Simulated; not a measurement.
**H4N2OSW: one molecule under many settings**

How do the results and run time of H4N2OSW respond when the settings are drawn wide?

The runs use an electronic-structure code, Gaussian basis; the settings change from run to run.

### Step 1. The geometry

An earlier PBE0-D4 in a triple-zeta def2 set relaxation fixed the geometry. W takes a core potential in def2 sets; no spin-orbit term is included.

SMILES `[NH2][W]([NH2])(=[O])=[S]`, 9 atoms, charge 0, spin multiplicity 1.

Atoms are counted from 1 here; the program's logs count them from 0.

Bond lengths: N1–W2 1.938 Å, N1–H6 1.008 Å, N1–H7 1.008 Å, W2–N3 1.938 Å, W2–O4 1.701 Å, W2–S5 2.145 Å, N3–H8 1.008 Å, N3–H9 1.008 Å. Angles: W2–N1–H6 123.3°, W2–N1–H7 124.5°, H6–N1–H7 112.0°, N1–W2–N3 111.5°, N1–W2–O4 107.0°, N1–W2–S5 108.5°, N3–W2–O4 107.0°, N3–W2–S5 108.5°, O4–W2–S5 114.3°, W2–N3–H8 123.3°, W2–N3–H9 124.5°, H8–N3–H9 112.0°.

### Step 2. revPBE/def2-mTZVPP

This run has charge +1, multiplicity 2, restricted open-shell orbitals, atoms shaken by 0.08 Å.

Contents of in.yaml:

```yaml
crystal:
  periodic: [false, false, false]
  atoms:
    - {symbol: N, position_ang: [-1.313687, 1.147682, -0.248449]}
    - {symbol: W, position_ang: [0.164175, -0.116541, -0.533033]}
    - {symbol: N, position_ang: [0.922442, -0.971701, 1.116359]}
    - {symbol: O, position_ang: [-0.103781, -1.282856, -1.620471]}
    - {symbol: S, position_ang: [2.039941, 0.996337, -1.260600]}
    - {symbol: H, position_ang: [-2.160927, 0.990504, -0.360372]}
    - {symbol: H, position_ang: [-1.071975, 1.977905, -0.096378]}
    - {symbol: H, position_ang: [0.354863, -1.968341, 1.335865]}
    - {symbol: H, position_ang: [1.418076, -0.783945, 1.781555]}
basis:
  gaussian: {orbitals: def2-mTZVPP}
total_charge: 1
magnetization: {spin_polarized: false, initial_magnetization: 1}
hamiltonian: {xc: {name: revPBE}}
```

Launch:

```
dft run in.yaml --threads 4 --pin off --events-out ev --progress --plain --max-ram 10444MiB
```

Output:

```text
Functional definition: revPBE
  name "revPBE"
  cite "Zhang & Yang, Phys. Rev. Lett. 80, 890 (1998) doi:10.1103/PhysRevLett.80.890"
  cite "Perdew, Burke & Ernzerhof, Phys. Rev. Lett. 77, 3865 (1996) doi:10.1103/PhysRevLett.77.3865"
  parameter kappa = 1.245
  parameter beta = 0.06672455060314922
  exchange = pbe_x(kappa = kappa, mu = beta*pi^2/3)
  correlation = pbe_c(beta = beta)
1281 factors; their error is unknown
mean field evaluation 1: about -17705.4922 eV, gradient 1.5e2 eV
mean field evaluation 2: about -17376.0064 eV, gradient 3.3e2 eV
mean field evaluation 4: about -17716.2256 eV, gradient 1.2e2 eV
mean field evaluation 8: about -17745.7798 eV, gradient 2.1e1 eV
mean field evaluation 16: about -17705.4901 eV, gradient 1.5e2 eV
mean field evaluation 32: about -17746.7948 eV, gradient 3.8e-6 eV
mean field evaluation 64: about -17746.7730 eV, gradient 2.5e0 eV
mean field evaluation 96: about -17689.2057 eV, gradient 1.1e2 eV
mean field evaluation 128: about -17746.2120 eV, gradient 6.1e0 eV
mean field -17746.80087872 eV, -652.1829030794 hartree, gradient 4.5e-6 eV, S^2 0.750000; 17 other end points of the search recorded, 0 dependent functions left out
reference -17746.80092379 eV, -652.1829047357 hartree; 28, 27 occupied and 127, 128 virtual orbitals, 1281 factors
Total energy: -17746.80092379 eV, -652.1829047357 hartree
```

Wall time 16 s (4 threads of Arm Neoverse V2, shared host).

### Step 3. PBEsol/def2-TZVP

Options: atoms shaken by 0.15 Å, D3(BJ) dispersion.

Contents of in.yaml:

```yaml
crystal:
  periodic: [false, false, false]
  atoms:
    - {symbol: N, position_ang: [-1.191997, 1.219688, -0.163795]}
    - {symbol: W, position_ang: [0.251833, 0.059112, -0.568202]}
    - {symbol: N, position_ang: [0.561340, -1.077106, 1.400954]}
    - {symbol: O, position_ang: [0.005549, -1.149205, -1.669452]}
    - {symbol: S, position_ang: [2.121427, 1.199184, -1.360373]}
    - {symbol: H, position_ang: [-2.072050, 0.860194, -0.652929]}
    - {symbol: H, position_ang: [-1.446573, 1.897027, 0.089970]}
    - {symbol: H, position_ang: [0.368301, -1.796877, 1.193846]}
    - {symbol: H, position_ang: [1.113951, -0.874042, 1.534085]}
basis:
  gaussian: {orbitals: def2-TZVP}
hamiltonian: {xc: {name: PBEsol}, dispersion: d3bj}
output: {forces: true}
```

Same command.

Output (excerpt; [...] marks lines left out):

```text
Functional definition: PBEsol
  name "PBEsol"
  cite "Perdew et al., Phys. Rev. Lett. 100, 136406 (2008) doi:10.1103/PhysRevLett.100.136406"
  cite "Perdew, Burke & Ernzerhof, Phys. Rev. Lett. 77, 3865 (1996) doi:10.1103/PhysRevLett.77.3865"
  parent pbesol
[...]
1222 factors; their error is unknown
[...]
mean field -17696.77613448 eV, -650.3445276365 hartree, gradient 5.7e-5 eV, S^2 0.000000; 0 other end points of the search recorded, 0 dependent functions left out
[...]
reference -17696.77617234 eV, -650.3445290277 hartree; 28, 28 occupied and 166, 166 virtual orbitals, 1222 factors
Total energy: -17696.88444835 eV, -650.3485080976 hartree
Atom 0 at    -1.191997     1.219688    -0.163795 Å, force     5.070168   -23.220232   -10.176518 eV/Å
Atom 1 at     0.251833     0.059112    -0.568202 Å, force     5.296234     2.046969     3.820793 eV/Å
Atom 2 at     0.561340    -1.077106     1.400954 Å, force   -70.579823    -2.950526   -16.524120 eV/Å
Atom 3 at     0.005549    -1.149205    -1.669452 Å, force    -1.463425    -2.113870    -2.091413 eV/Å
Atom 4 at     2.121427     1.199184    -1.360373 Å, force    -2.757831    -1.614357     1.595523 eV/Å
Atom 5 at    -2.072050     0.860194    -0.652929 Å, force     1.064733    -0.043699     0.539336 eV/Å
Atom 6 at    -1.446573     1.897027     0.089970 Å, force    -7.378055    23.438196     9.081148 eV/Å
Atom 7 at     0.368301    -1.796877     1.193846 Å, force    -5.650825   -22.717191    -5.785926 eV/Å
Atom 8 at     1.113951    -0.874042     1.534085 Å, force    76.398824    27.174710    19.541177 eV/Å
Dipole moment:    -0.735630     0.118414     0.190801 e Å
```

Run time: 2.1 s. Hardware: 4 threads of Arm Neoverse V2, shared host.

Largest force 83.409 eV/Å, dipole 3.69 D.

### Step 4. wPBEh/def2-SVPD

Options: charge +1, multiplicity 2, high accuracy.

Contents of in.yaml:

```yaml
crystal:
  periodic: [false, false, false]
  atoms:
    - {symbol: N, position_ang: [-1.215076, 1.116278, -0.263464]}
    - {symbol: W, position_ang: [0.266914, -0.099667, -0.547849]}
    - {symbol: N, position_ang: [0.728933, -1.048585, 1.077506]}
    - {symbol: O, position_ang: [-0.253505, -1.264055, -1.672834]}
    - {symbol: S, position_ang: [1.970775, 1.039065, -1.179899]}
    - {symbol: H, position_ang: [-2.174711, 0.873803, -0.456546]}
    - {symbol: H, position_ang: [-1.116071, 2.085195, -0.003476]}
    - {symbol: H, position_ang: [0.375797, -1.966137, 1.301937]}
    - {symbol: H, position_ang: [1.416945, -0.735896, 1.744634]}
basis:
  gaussian: {orbitals: def2-SVPD}
total_charge: 1
magnetization: {spin_polarized: true, initial_magnetization: 1}
hamiltonian: {xc: {name: wPBEh}}
accuracy: high
output: {forces: true}
```

The command is unchanged.

Output (excerpt; [...] marks lines left out):

```text
Functional definition: wPBEh
  name "wPBEh"
  cite "Heyd, Scuseria & Ernzerhof, J. Chem. Phys. 118, 8207 (2003) doi:10.1063/1.1564060"
  cite "Krukau, Vydrov, Izmaylov & Scuseria, J. Chem. Phys. 125, 224106 (2006) doi:10.1063/1.2404663"
  cite "Heyd & Scuseria, J. Chem. Phys. 120, 7274 (2004) doi:10.1063/1.1668634"
  cite "Ernzerhof & Perdew, J. Chem. Phys. 109, 3313 (1998) doi:10.1063/1.476928"
  cite "Perdew, Burke & Ernzerhof, Phys. Rev. Lett. 77, 3865 (1996) doi:10.1103/PhysRevLett.77.3865"
  parent pbe
[...]
3192 factors; integrals over basis functions are off by at most 3.8e-9 eV
169 factors; integrals over basis functions are off by at most 1.2e-9 eV
[...]
mean field -17732.97355974 eV, -651.6747584793 hartree, gradient 2.1e-8 eV, S^2 0.778150; 7 other end points of the search recorded, 0 dependent functions left out
[...]
reference -17732.97356536 eV, -651.6747586860 hartree; 28, 27 occupied and 129, 130 virtual orbitals, 3192 factors
Total energy: -17732.97356536 eV, -651.6747586860 hartree
Atom 0 at    -1.215076     1.116278    -0.263464 Å, force     0.793616    -0.483792    -0.244950 eV/Å
Atom 1 at     0.266914    -0.099667    -0.547849 Å, force    -2.520189    -1.651613     0.245368 eV/Å
Atom 2 at     0.728933    -1.048585     1.077506 Å, force     0.198794     0.276703    -0.640317 eV/Å
Atom 3 at    -0.253505    -1.264055    -1.672834 Å, force     0.181354     0.744013     0.517889 eV/Å
Atom 4 at     1.970775     1.039065    -1.179899 Å, force     1.780101     1.042660    -0.743260 eV/Å
Atom 5 at    -2.174711     0.873803    -0.456546 Å, force    -0.459532    -0.105366    -0.118188 eV/Å
Atom 6 at    -1.116071     2.085195    -0.003476 Å, force     0.008250     0.430935     0.246594 eV/Å
Atom 7 at     0.375797    -1.966137     1.301937 Å, force    -0.050062    -0.585356     0.078248 eV/Å
Atom 8 at     1.416945    -0.735896     1.744634 Å, force     0.067668     0.331816     0.658616 eV/Å
Dipole moment:    -0.086650     0.274646     0.828952 e Å
```

It took 78 s on 4 threads of Arm Neoverse V2, shared host; peak memory 1.2 GiB.

Largest force 3.023 eV/Å, ⟨S²⟩ 0.778.

### Step 5. RPA/def2-mTZVP

This run has charge +1, multiplicity 2, a point charge of 2.00 e beside it, the search for lower states set to full.

in.yaml, as its differences from that of step 4:

```diff
@@ -13,7 +13,7 @@
 basis:
-  gaussian: {orbitals: def2-SVPD}
+  gaussian: {orbitals: def2-mTZVP, point_charges: [{charge: 2.00, position_ang: [5.804, 0.817, -0.201]}]}
 total_charge: 1
 magnetization: {spin_polarized: true, initial_magnetization: 1}
-hamiltonian: {xc: {name: wPBEh}}
-accuracy: high
-output: {forces: true}
+hamiltonian: {xc: {name: HSE06}}
+correlation: {method: rpa}
+scf: {lower_state_search: full}
```

Launched as before.

Output (excerpt; [...] marks lines left out):

```text
Functional definition: HSE06
  name "HSE06"
  cite "Heyd, Scuseria & Ernzerhof, J. Chem. Phys. 118, 8207 (2003) doi:10.1063/1.1564060"
  cite "Krukau, Vydrov, Izmaylov & Scuseria, J. Chem. Phys. 125, 224106 (2006) doi:10.1063/1.2404663"
  cite "Heyd & Scuseria, J. Chem. Phys. 120, 7274 (2004) doi:10.1063/1.1668634"
  cite "Ernzerhof & Perdew, J. Chem. Phys. 109, 3313 (1998) doi:10.1063/1.476928"
  cite "Perdew, Burke & Ernzerhof, Phys. Rev. Lett. 77, 3865 (1996) doi:10.1103/PhysRevLett.77.3865"
  parent pbe
[...]
  # The whole range is PBE's own exchange, as in plane waves. The composition of these papers is wPBEh.
[...]
1266 factors; integrals over basis functions are off by at most 1.0e-3 eV
124 factors; integrals over basis functions are off by at most 2.6e-7 eV
[...]
mean field -17735.70724210 eV, -651.7752194532 hartree, gradient 7.1e-6 eV, S^2 0.810323; 7 other end points of the search recorded, 0 dependent functions left out
8 core orbitals not correlated: weight in the atoms' cores, before any rotation towards them, 1.000 or more for the frozen orbitals, at most 0.000 for the correlated occupied ones
reference -17677.78586845 eV, -649.6466482317 hartree; 20, 19 occupied and 104, 105 virtual orbitals, 1266 factors
Total energy: -17715.86163070 eV, -651.0459066857 hartree
```

Wall time 22 s (4 threads of Arm Neoverse V2, shared host); peak memory 0.61 GiB.

⟨S²⟩ 0.810.

### Step 6. RPBE/def2-TZVPP

Set apart from the defaults: charge +1, multiplicity 2.

in.yaml, as its differences from that of step 5:

```diff
@@ -13,7 +13,5 @@
 basis:
-  gaussian: {orbitals: def2-mTZVP, point_charges: [{charge: 2.00, position_ang: [5.804, 0.817, -0.201]}]}
+  gaussian: {orbitals: def2-TZVPP}
 total_charge: 1
 magnetization: {spin_polarized: true, initial_magnetization: 1}
-hamiltonian: {xc: {name: HSE06}}
-correlation: {method: rpa}
-scf: {lower_state_search: full}
+hamiltonian: {xc: {name: RPBE}}
```

The command is unchanged.

Output:

```text
Functional definition: RPBE
  name "RPBE"
  cite "Hammer, Hansen & Nørskov, Phys. Rev. B 59, 7413 (1999) doi:10.1103/PhysRevB.59.7413"
  cite "Perdew, Burke & Ernzerhof, Phys. Rev. Lett. 77, 3865 (1996) doi:10.1103/PhysRevLett.77.3865"
  parameter kappa = 0.804
  parameter beta = 0.06672455060314922
  exchange = rpbe_x(kappa = kappa, mu = beta*pi^2/3)
  correlation = pbe_c(beta = beta)
1316 factors; their error is unknown
mean field evaluation 1: about -17711.6844 eV, gradient 1.0e2 eV
mean field evaluation 2: about -17282.3189 eV, gradient 2.7e2 eV
mean field evaluation 4: about -17687.3202 eV, gradient 1.3e2 eV
mean field evaluation 8: about -17752.7687 eV, gradient 1.2e1 eV
mean field evaluation 16: about -17753.5167 eV, gradient 7.7e-1 eV
mean field evaluation 32: about -17753.6414 eV, gradient 8.7e-6 eV
mean field -17753.64136751 eV, -652.4342864058 hartree, gradient 8.7e-6 eV, S^2 0.760965; 5 other end points of the search recorded, 0 dependent functions left out
reference -17753.64140798 eV, -652.4342878929 hartree; 28, 27 occupied and 219, 220 virtual orbitals, 1316 factors
Total energy: -17753.64140798 eV, -652.4342878929 hartree
```

Run time: 16 s. Hardware: 4 threads of Arm Neoverse V2, shared host; peak memory 0.77 GiB.

⟨S²⟩ 0.761.

### Step 7. RPA/def2-SVPD

Set apart from the defaults: charge -1, multiplicity 2, coordinates scaled by 1.25.

Contents of in.yaml:

```yaml
crystal:
  periodic: [false, false, false]
  atoms:
    - {symbol: N, position_ang: [-1.518845, 1.395347, -0.329330]}
    - {symbol: W, position_ang: [0.333643, -0.124584, -0.684811]}
    - {symbol: N, position_ang: [0.911166, -1.310732, 1.346883]}
    - {symbol: O, position_ang: [-0.316882, -1.580068, -2.091042]}
    - {symbol: S, position_ang: [2.463468, 1.298831, -1.474874]}
    - {symbol: H, position_ang: [-2.718389, 1.092253, -0.570683]}
    - {symbol: H, position_ang: [-1.395089, 2.606494, -0.004345]}
    - {symbol: H, position_ang: [0.469747, -2.457671, 1.627422]}
    - {symbol: H, position_ang: [1.771181, -0.919870, 2.180793]}
basis:
  gaussian: {orbitals: def2-SVPD}
total_charge: -1
magnetization: {spin_polarized: true, initial_magnetization: 1}
hamiltonian: {xc: {name: PBE}}
correlation: {method: rpa}
```

The command is unchanged.

Output (excerpt; [...] marks lines left out):

```text
Functional definition: PBE
  name "PBE"
  cite "Perdew, Burke & Ernzerhof, Phys. Rev. Lett. 77, 3865 (1996) doi:10.1103/PhysRevLett.77.3865"
  parent pbe
[...]
1498 factors; integrals over basis functions are off by at most 8.6e-4 eV
[...]
mean field -17734.86692311 eV, -651.7443382997 hartree, gradient 8.9e-6 eV, S^2 0.774382; 10 other end points of the search recorded, 0 dependent functions left out
8 core orbitals not correlated: weight in the atoms' cores, before any rotation towards them, 1.000 or more for the frozen orbitals, at most 0.000 for the correlated occupied ones
reference -17670.20843972 eV, -649.3681828624 hartree; 21, 20 occupied and 128, 129 virtual orbitals, 1498 factors
Total energy: -17717.84388056 eV, -651.1187530245 hartree
```

Wall time 27 s (4 threads of Arm Neoverse V2, shared host); peak memory 0.62 GiB.

⟨S²⟩ 0.774.

### Step 8. wB97M-V/def2-mTZVP

Set apart from the defaults: relativity set to scalar.

Contents of in.yaml:

```yaml
crystal:
  periodic: [false, false, false]
  atoms:
    - {symbol: N, position_ang: [-1.215076, 1.116278, -0.263464]}
    - {symbol: W, position_ang: [0.266914, -0.099667, -0.547849]}
    - {symbol: N, position_ang: [0.728933, -1.048585, 1.077506]}
    - {symbol: O, position_ang: [-0.253505, -1.264055, -1.672834]}
    - {symbol: S, position_ang: [1.970775, 1.039065, -1.179899]}
    - {symbol: H, position_ang: [-2.174711, 0.873803, -0.456546]}
    - {symbol: H, position_ang: [-1.116071, 2.085195, -0.003476]}
    - {symbol: H, position_ang: [0.375797, -1.966137, 1.301937]}
    - {symbol: H, position_ang: [1.416945, -0.735896, 1.744634]}
basis:
  gaussian: {orbitals: def2-mTZVP}
hamiltonian: {xc: {name: wB97M-V}, pseudopotentials: {relativity: scalar}}
output: {forces: true}
```

Launched as before.

Output (excerpt; [...] marks lines left out):

```text
Functional definition: wB97M-V
  name "wB97M-V"
  cite "Mardirossian & Head-Gordon, J. Chem. Phys. 144, 214110 (2016) doi:10.1063/1.4952647"
  cite "Becke, J. Chem. Phys. 107, 8554 (1997) doi:10.1063/1.475007"
  cite "Vydrov & Van Voorhis, J. Chem. Phys. 133, 244103 (2010) doi:10.1063/1.3521275"
  # Of w^i u^j: cxij and so on, Table III.
[...]
  gx(w, u) = 1 - cx + cx01*u + cx10*w
  gss(w, u) = css00 + css04*u^4 + css10*w + css20*w^2 + css43*w^4*u^3
  gos(w, u) = cos00 + cos10*w + (cos20 + cos21*u)*w^2 + (cos60 + cos61*u)*w^6
[...]
      + integral(e_c_pw_mod_opposite_spin*gos(b97_w_opposite, b97_u_opposite)) + vv10(b, c)
1266 factors; integrals over basis functions are off by at most 1.0e-3 eV
342 factors; integrals over basis functions are off by at most 1.1e-5 eV
[...]
Total energy: -17783.29535396 eV, -653.5240503077 hartree
Relativity: scalar
Atom 0 at    -1.215076     1.116278    -0.263464 Å, force    -0.059476     0.001507     0.028493 eV/Å
Atom 1 at     0.266914    -0.099667    -0.547849 Å, force     0.054585    -0.043913    -0.149812 eV/Å
Atom 2 at     0.728933    -1.048585     1.077506 Å, force    -0.029045    -0.032588     0.049494 eV/Å
Atom 3 at    -0.253505    -1.264055    -1.672834 Å, force    -0.048724    -0.043762    -0.000099 eV/Å
Atom 4 at     1.970775     1.039065    -1.179899 Å, force     0.146993     0.103926    -0.045298 eV/Å
Atom 5 at    -2.174711     0.873803    -0.456546 Å, force    -0.124494    -0.009960    -0.026189 eV/Å
Atom 6 at    -1.116071     2.085195    -0.003476 Å, force    -0.003030     0.123425     0.019052 eV/Å
Atom 7 at     0.375797    -1.966137     1.301937 Å, force    -0.027611    -0.117718     0.040601 eV/Å
Atom 8 at     1.416945    -0.735896     1.744634 Å, force     0.090802     0.019082     0.083758 eV/Å
Dipole moment:    -0.459983     0.060546     0.764637 e Å
```

Wall time 9.5 s (4 threads of Arm Neoverse V2, shared host); peak memory 0.49 GiB.

Largest force 0.186 eV/Å, dipole 4.30 D.

### Step 9. wB97M-V/def2-TZVPD

Set apart from the defaults: unrestricted orbitals, atoms shaken by 0.15 Å, the search for lower states set to light.

Contents of in.yaml:

```yaml
crystal:
  periodic: [false, false, false]
  atoms:
    - {symbol: N, position_ang: [-1.167301, 1.278357, -0.415185]}
    - {symbol: W, position_ang: [0.403396, -0.027467, -0.583960]}
    - {symbol: N, position_ang: [0.608556, -1.100005, 1.148907]}
    - {symbol: O, position_ang: [-0.167730, -1.547158, -1.677462]}
    - {symbol: S, position_ang: [2.185481, 1.177881, -1.314533]}
    - {symbol: H, position_ang: [-2.579595, 0.782952, -0.473699]}
    - {symbol: H, position_ang: [-1.217684, 1.958091, 0.102273]}
    - {symbol: H, position_ang: [0.288631, -1.993969, 1.228415]}
    - {symbol: H, position_ang: [1.400946, -0.681196, 1.781731]}
basis:
  gaussian: {orbitals: def2-TZVPD}
magnetization: {spin_polarized: true, initial_magnetization: 0}
hamiltonian: {xc: {name: wB97M-V}}
scf: {lower_state_search: light}
output: {forces: true}
```

Launched as before.

Output (excerpt; [...] marks lines left out):

```text
Functional definition: wB97M-V
  name "wB97M-V"
  cite "Mardirossian & Head-Gordon, J. Chem. Phys. 144, 214110 (2016) doi:10.1063/1.4952647"
  cite "Becke, J. Chem. Phys. 107, 8554 (1997) doi:10.1063/1.475007"
  cite "Vydrov & Van Voorhis, J. Chem. Phys. 133, 244103 (2010) doi:10.1063/1.3521275"
  # Of w^i u^j: cxij and so on, Table III.
[...]
  gx(w, u) = 1 - cx + cx01*u + cx10*w
  gss(w, u) = css00 + css04*u^4 + css10*w + css20*w^2 + css43*w^4*u^3
  gos(w, u) = cos00 + cos10*w + (cos20 + cos21*u)*w^2 + (cos60 + cos61*u)*w^6
[...]
      + integral(e_c_pw_mod_opposite_spin*gos(b97_w_opposite, b97_u_opposite)) + vv10(b, c)
1428 factors; their error is unknown
409 factors; integrals over basis functions are off by at most 3.3e-5 eV
[...]
Total energy: -17750.27334176 eV, -652.3105137424 hartree
Atom 0 at    -1.167301     1.278357    -0.415185 Å, force    -2.371588   -12.790211    -7.464500 eV/Å
Atom 1 at     0.403396    -0.027467    -0.583960 Å, force    -2.550792    -5.219755    -3.541659 eV/Å
Atom 2 at     0.608556    -1.100005     1.148907 Å, force     3.354852     6.817484    -1.393934 eV/Å
Atom 3 at    -0.167730    -1.547158    -1.677462 Å, force     2.447440     6.875404     4.296852 eV/Å
Atom 4 at     2.185481     1.177881    -1.314533 Å, force    -2.794266    -2.092968     1.547962 eV/Å
Atom 5 at    -2.579595     0.782952    -0.473699 Å, force     5.491510     1.625773     0.244041 eV/Å
Atom 6 at    -1.217684     1.958091     0.102273 Å, force    -0.676784     9.499505     6.970671 eV/Å
Atom 7 at     0.288631    -1.993969     1.228415 Å, force    -0.613482    -2.828970     0.593108 eV/Å
Atom 8 at     1.400946    -0.681196     1.781731 Å, force    -2.286890    -1.886262    -1.252542 eV/Å
Dipole moment:    -0.397562     0.212588     0.912608 e Å
```

It took 73 s on 4 threads of Arm Neoverse V2, shared host; peak memory 1.7 GiB.

Largest force 14.998 eV/Å, dipole 4.89 D, ⟨S²⟩ 0.000.

### Step 10. The runs in one table

```
             level  charge  multiplicity               geometry  functions  energy (eV)   time
revPBE/def2-mTZVPP       1             2                 shaken        155   -17746.801   16 s
  PBEsol/def2-TZVP       0             1                 shaken        194   -17696.884  2.1 s
   wPBEh/def2-SVPD       1             2                relaxed        157   -17732.974   78 s
    RPA/def2-mTZVP       1             2  relaxed, point charge        132   -17715.862   22 s
   RPBE/def2-TZVPP       1             2                relaxed        247   -17753.641   16 s
     RPA/def2-SVPD      -1             2                 scaled        157   -17717.844   27 s
wB97M-V/def2-mTZVP       0             1                relaxed        132   -17783.295  9.5 s
wB97M-V/def2-TZVPD       0             1                 shaken        239   -17750.273   73 s
```

### Step 11. Outcome

| quantity | value |
| --- | --- |
| runs | 8 |
| quickest | PBEsol/def2-TZVP, 2.1 s |
| slowest | wPBEh/def2-SVPD, 78 s |

In words: The runs differ in state or geometry as well as level, so their energies can't be set against each other. Run time spans a factor of 37, from PBEsol/def2-TZVP to wPBEh/def2-SVPD. The jobs differ in tasks and options as well as level. At the PBE0-D4/def2-TZVP geometry and in the same state, runs without warnings or point charges leave forces up to 0.19 eV/Å (wB97M-V/def2-mTZVP), against 83.4 eV/Å where the atoms were moved.
